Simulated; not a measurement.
# C2H6SSi: single points with varied inputs, part 2 of 2

Gaussian basis; the settings change from run to run.

## Step 7: PBE-QIDH/def2-mTZVPP

Contents of in.yaml:

```yaml
crystal:
  periodic: [false, false, false]
  atoms:
    - {symbol: C, position_ang: [0.504179, 1.430569, 0.056699]}
    - {symbol: C, position_ang: [-0.155016, 0.059626, -0.045087]}
    - {symbol: Si, position_ang: [1.014937, -1.386412, 0.384528]}
    - {symbol: S, position_ang: [-0.317411, -3.027579, 0.079376]}
    - {symbol: H, position_ang: [-0.193374, 2.235483, -0.188755]}
    - {symbol: H, position_ang: [1.355681, 1.515884, -0.623593]}
    - {symbol: H, position_ang: [0.880626, 1.619150, 1.065611]}
    - {symbol: H, position_ang: [-1.022855, -0.008017, 0.624187]}
    - {symbol: H, position_ang: [-0.546071, -0.113304, -1.056134]}
    - {symbol: H, position_ang: [-1.437598, -2.376501, -0.293831]}
basis:
  gaussian: {orbitals: def2-mTZVPP}
hamiltonian: {xc: {name: PBE-QIDH}}
output: {forces: true}
```

The run is started by

```bash
> dft run in.yaml --threads 2 --pin off --events-out ev --progress --plain --max-ram 32768MiB --backend cpu
```

Log (excerpt; [...] marks lines left out):

```text
Functional definition: PBE-QIDH
  name "PBE-QIDH"
  cite "Brémond, Sancho-García, Pérez-Jiménez & Adamo, J. Chem. Phys. 141, 031101 (2014) doi:10.1063/1.4890314"
  cite "Perdew, Burke & Ernzerhof, Phys. Rev. Lett. 77, 3865 (1996) doi:10.1103/PhysRevLett.77.3865"
[...]
1132 factors; integrals over basis functions are off by at most 1.2e-3 eV
[...]
mean field -20864.35574518 eV, -766.7509312669 hartree, gradient 8.1e-6 eV, S^2 0.000000; 0 other end points of the search recorded, 0 dependent functions left out
12 core orbitals not correlated: weight in the atoms' cores, before any rotation towards them, 1.000 or more for the frozen orbitals, at most 0.000 for the correlated occupied ones
reference -20864.35575601 eV, -766.7509316651 hartree; 12, 12 occupied and 98, 98 virtual orbitals, 1132 factors
second order -16.72167906 eV of doubles, -0.00000000 eV of singles
[...]
Atom 0 at     0.504179     1.430569     0.056699 Å, force     0.071511     0.124181     0.012399 eV/Å
Atom 1 at    -0.155016     0.059626    -0.045087 Å, force    -0.123871    -0.046963    -0.031931 eV/Å
Atom 2 at     1.014937    -1.386412     0.384528 Å, force     0.033742     0.120086     0.002119 eV/Å
Atom 3 at    -0.317411    -3.027579     0.079376 Å, force    -0.191929     0.005249    -0.057644 eV/Å
Atom 4 at    -0.193374     2.235483    -0.188755 Å, force     0.099370    -0.141164     0.036445 eV/Å
Atom 5 at     1.355681     1.515884    -0.623593 Å, force    -0.136734    -0.024928     0.094280 eV/Å
Atom 6 at     0.880626     1.619150     1.065611 Å, force    -0.069075    -0.039860    -0.147597 eV/Å
Atom 7 at    -1.022855    -0.008017     0.624187 Å, force     0.121838     0.031655    -0.092166 eV/Å
Atom 8 at    -0.546071    -0.113304    -1.056134 Å, force     0.057638     0.046204     0.137966 eV/Å
Atom 9 at    -1.437598    -2.376501    -0.293831 Å, force     0.137510    -0.074460     0.046130 eV/Å
Dipole moment:    -0.261329     0.351020    -0.098013 e Å
```

It took 12 s on 2 threads, shared host.

Largest force 0.200 eV/Å, dipole 2.15 D.

## Step 8: r2SCAN/6-31++G**

This run has density fitting with cc-pVTZ-jkfit, finite nuclei, rVV10 dispersion, relativity set to none, the search for lower states set to off.

Edit in.yaml of step 7 so:

```diff
@@ -14,4 +14,4 @@
 basis:
-  gaussian: {orbitals: def2-mTZVPP}
-hamiltonian: {xc: {name: PBE-QIDH}}
-output: {forces: true}
+  gaussian: {orbitals: "6-31++G**", fitting: {mean_field: cc-pVTZ-jkfit}, nuclear_model: gaussian}
+hamiltonian: {xc: {name: r2SCAN}, dispersion: rvv10, pseudopotentials: {relativity: none}}
+scf: {lower_state_search: off}
```

The command is unchanged.

Log (excerpt; [...] marks lines left out):

```text
Functional definition: r2SCAN+rVV10
  name "r2SCAN+rVV10"
  cite "Furness, Kaplan, Ning, Perdew & Sun, J. Phys. Chem. Lett. 11, 8208 (2020) doi:10.1021/acs.jpclett.0c02405"
  cite "Furness, Kaplan, Ning, Perdew & Sun, J. Phys. Chem. Lett. 11, 9248 (2020) doi:10.1021/acs.jpclett.0c03077"
  cite "Vydrov & Van Voorhis, J. Chem. Phys. 133, 244103 (2010) doi:10.1063/1.3521275"
  cite "Sabatini, Gorni & de Gironcoli, Phys. Rev. B 87, 041108(R) (2013) doi:10.1103/PhysRevB.87.041108"
  cite "Ning et al., Phys. Rev. B 106, 075422 (2022) doi:10.1103/PhysRevB.106.075422"
  parent "r2scan"
[...]
580 factors; integrals over basis functions are off by at most 3.0e-1 eV
[...]
mean field -20879.02091942 eV, -767.2898664799 hartree, gradient 7.6e-6 eV, S^2 0.000000; 0 other end points of the search recorded, 0 dependent functions left out
reference -20879.02095005 eV, -767.2898676056 hartree; 24, 24 occupied and 96, 96 virtual orbitals, 580 factors
Total energy: -20879.02095005 eV, -767.2898676056 hartree
Checks for a lower state left out: stability, starts, cluster_reference, orbital_swaps, neighbouring_geometries, increment
```

Run time: 3.6 s. Hardware: 2 threads, shared host.

## Step 9: wB97/ANO-RCC-VTZP

Set apart from the defaults: atoms shaken by 0.03 Å, a point charge of 2.00 e beside it.

Contents of in.yaml:

```yaml
crystal:
  periodic: [false, false, false]
  atoms:
    - {symbol: C, position_ang: [0.540362, 1.424627, 0.056747]}
    - {symbol: C, position_ang: [-0.133692, 0.033708, -0.012107]}
    - {symbol: Si, position_ang: [1.001253, -1.432563, 0.458044]}
    - {symbol: S, position_ang: [-0.314214, -2.981060, 0.058189]}
    - {symbol: H, position_ang: [-0.213335, 2.321819, -0.196986]}
    - {symbol: H, position_ang: [1.311699, 1.501430, -0.586605]}
    - {symbol: H, position_ang: [0.890353, 1.621470, 1.062155]}
    - {symbol: H, position_ang: [-1.018455, -0.048134, 0.600943]}
    - {symbol: H, position_ang: [-0.559563, -0.105657, -1.098479]}
    - {symbol: H, position_ang: [-1.451404, -2.359425, -0.330267]}
basis:
  gaussian: {orbitals: ANO-RCC-VTZP, point_charges: [{charge: 2.00, position_ang: [4.434, -0.768, 0.234]}]}
hamiltonian: {xc: {name: wB97}}
output: {forces: true}
```

Same command.

Log (excerpt; [...] marks lines left out):

```text
Functional definition: wB97
  name "wB97"
  cite "Chai & Head-Gordon, J. Chem. Phys. 128, 084106 (2008) doi:10.1063/1.2834918"
  cite "Becke, J. Chem. Phys. 107, 8554 (1997) doi:10.1063/1.475007"
[...]
  # The coefficients of nought are those of the uniform gas.
[...]
      + integral(e_c_pw_opposite_spin*poly(b97_u_opposite, 1, cos1, cos2, cos3, cos4))
1449 factors; their error is unknown
568 factors; integrals over basis functions are off by at most 6.6e-5 eV
[...]
mean field -20935.26667791 eV, -769.3568599798 hartree, gradient 6.4e-5 eV, S^2 0.000000; 0 other end points of the search recorded, 0 dependent functions left out
[...]
reference -20935.26665616 eV, -769.3568591806 hartree; 24, 24 occupied and 188, 188 virtual orbitals, 1449 factors
Total energy: -20935.26665616 eV, -769.3568591806 hartree
Relativity: scalar
Atom 0 at     0.540362     1.424627     0.056747 Å, force    -4.704688     1.228482     1.858095 eV/Å
Atom 1 at    -0.133692     0.033708    -0.012107 Å, force     0.523967     0.680528    -1.902687 eV/Å
Atom 2 at     1.001253    -1.432563     0.458044 Å, force     1.094470     1.360456    -1.834178 eV/Å
Atom 3 at    -0.314214    -2.981060     0.058189 Å, force     0.777849    -1.000798     0.386275 eV/Å
Atom 4 at    -0.213335     2.321819    -0.196986 Å, force     1.634063    -2.175704     0.509727 eV/Å
Atom 5 at     1.311699     1.501430    -0.586605 Å, force     2.791367     0.209621    -2.429755 eV/Å
Atom 6 at     0.890353     1.621470     1.062155 Å, force     0.158958     0.150547     0.366719 eV/Å
Atom 7 at    -1.018455    -0.048134     0.600943 Å, force    -0.288111     0.121965     0.530808 eV/Å
Atom 8 at    -0.559563    -0.105657    -1.098479 Å, force     1.063836    -0.202003     1.869918 eV/Å
Atom 9 at    -1.451404    -2.359425    -0.330267 Å, force     0.497864     0.396399     0.247823 eV/Å
Dipole moment:    -2.163771     0.010778    -0.122494 e Å
```

Wall time 30 s (2 threads, shared host); peak memory 0.68 GiB.

Largest force 5.205 eV/Å, dipole 10.41 D.

## Step 10: B97/aug-pcseg-2

Options: atoms shaken by 0.15 Å, a grid of angular degree 11.

Contents of in.yaml:

```yaml
crystal:
  periodic: [false, false, false]
  atoms:
    - {symbol: C, position_ang: [0.513526, 1.283097, 0.336433]}
    - {symbol: C, position_ang: [-0.422688, 0.073054, 0.027870]}
    - {symbol: Si, position_ang: [0.875388, -1.372530, 0.268792]}
    - {symbol: S, position_ang: [-0.181529, -2.814714, 0.074683]}
    - {symbol: H, position_ang: [-0.233444, 2.487191, -0.077982]}
    - {symbol: H, position_ang: [1.516100, 1.390375, -0.583749]}
    - {symbol: H, position_ang: [0.629287, 1.608826, 1.113509]}
    - {symbol: H, position_ang: [-1.240667, 0.126445, 0.737213]}
    - {symbol: H, position_ang: [-0.519212, -0.059949, -1.269068]}
    - {symbol: H, position_ang: [-1.649715, -2.428704, -0.437798]}
basis:
  gaussian: {orbitals: aug-pcseg-2, final_grid: {core_spheres: 5, valence_spheres: 4, degree: 11}}
hamiltonian: {xc: {name: B97}}
output: {forces: true}
```

Launched as before.

Log (excerpt; [...] marks lines left out):

```text
Functional definition: B97
  name "B97"
  cite "Becke, J. Chem. Phys. 107, 8554 (1997) doi:10.1063/1.475007"
[...]
      + integral(e_c_pw_opposite_spin*poly(b97_u_opposite, cos0, cos1, cos2))
1449 factors; their error is unknown
[...]
mean field -20876.78545161 eV, -767.2077145534 hartree, gradient 1.9e-5 eV, S^2 0.000000; 0 other end points of the search recorded, 0 dependent functions left out
[...]
reference -20876.78550682 eV, -767.2077165822 hartree; 24, 24 occupied and 306, 306 virtual orbitals, 1449 factors
Total energy: -20876.78550682 eV, -767.2077165822 hartree
Atom 0 at     0.513526     1.283097     0.336433 Å, force    -3.568874    -1.575497   -20.918171 eV/Å
Atom 1 at    -0.422688     0.073054     0.027870 Å, force     3.394449     0.505103    -2.461865 eV/Å
Atom 2 at     0.875388    -1.372530     0.268792 Å, force     4.652260     7.809147     1.383364 eV/Å
Atom 3 at    -0.181529    -2.814714     0.074683 Å, force    -7.997470    -8.078033    -2.067567 eV/Å
Atom 4 at    -0.233444     2.487191    -0.077982 Å, force     2.017563    -3.070704     0.801297 eV/Å
Atom 5 at     1.516100     1.390375    -0.583749 Å, force    -2.909254    -0.329180     3.431806 eV/Å
Atom 6 at     0.629287     1.608826     1.113509 Å, force     3.236026     5.225830    15.649998 eV/Å
Atom 7 at    -1.240667     0.126445     0.737213 Å, force    -0.623821    -0.610961    -0.646482 eV/Å
Atom 8 at    -0.519212    -0.059949    -1.269068 Å, force    -0.569074     0.741049     3.830095 eV/Å
Atom 9 at    -1.649715    -2.428704    -0.437798 Å, force     2.368196    -0.616755     0.997524 eV/Å
Dipole moment:    -0.239166     0.064577    -0.026205 e Å
```

Wall time 20 s (2 threads, shared host); peak memory 1.2 GiB.

Largest force 21.279 eV/Å, dipole 1.20 D.

## Step 11: The runs in one table

```
               level  charge  multiplicity               geometry  functions  energy (eV)   time
        PBE0/pcseg-2       0             1                 shaken        212   -20860.280    8 s
   r2SCAN0/def2-SVPD       0             1                 shaken        139   -20874.124  7.5 s
   B3LYP/aug-cc-pVDZ       0             1  relaxed, point charge        154   -20891.629  6.5 s
     r2SCAN0/cc-pVTZ       0             1                 shaken        212   -20880.523  9.6 s
      revPBE/cc-pVTZ       0             1  relaxed, point charge        212   -20882.787  3.8 s
PBE-QIDH/def2-mTZVPP       0             1                relaxed        122   -20869.930   12 s
    r2SCAN/6-31++G**       0             1                relaxed        120   -20879.021  3.6 s
   wB97/ANO-RCC-VTZP       0             1   shaken, point charge        212   -20935.267   30 s
     B97/aug-pcseg-2       0             1                 shaken        330   -20876.786   20 s
```

## Step 12: Outcome

This closing draws on all 2 parts.

| quantity | value |
| --- | --- |
| runs | 9 |
| quickest | r2SCAN/6-31++G**, 3.6 s |
| slowest | wB97/ANO-RCC-VTZP, 30 s |
| spread of total energies, same state and geometry | 9.1 eV |

In words: wB97/ANO-RCC-VTZP took 8 times as long as r2SCAN/6-31++G**. The jobs differ in tasks and options as well as level. The totals spread over 9 eV; they can't be compared across methods or bases. At the PBE0-D4/def2-TZVP geometry and in the same state, runs without warnings or point charges leave forces up to 0.20 eV/Å (PBE-QIDH/def2-mTZVPP), against 93.4 eV/Å where the atoms were moved.
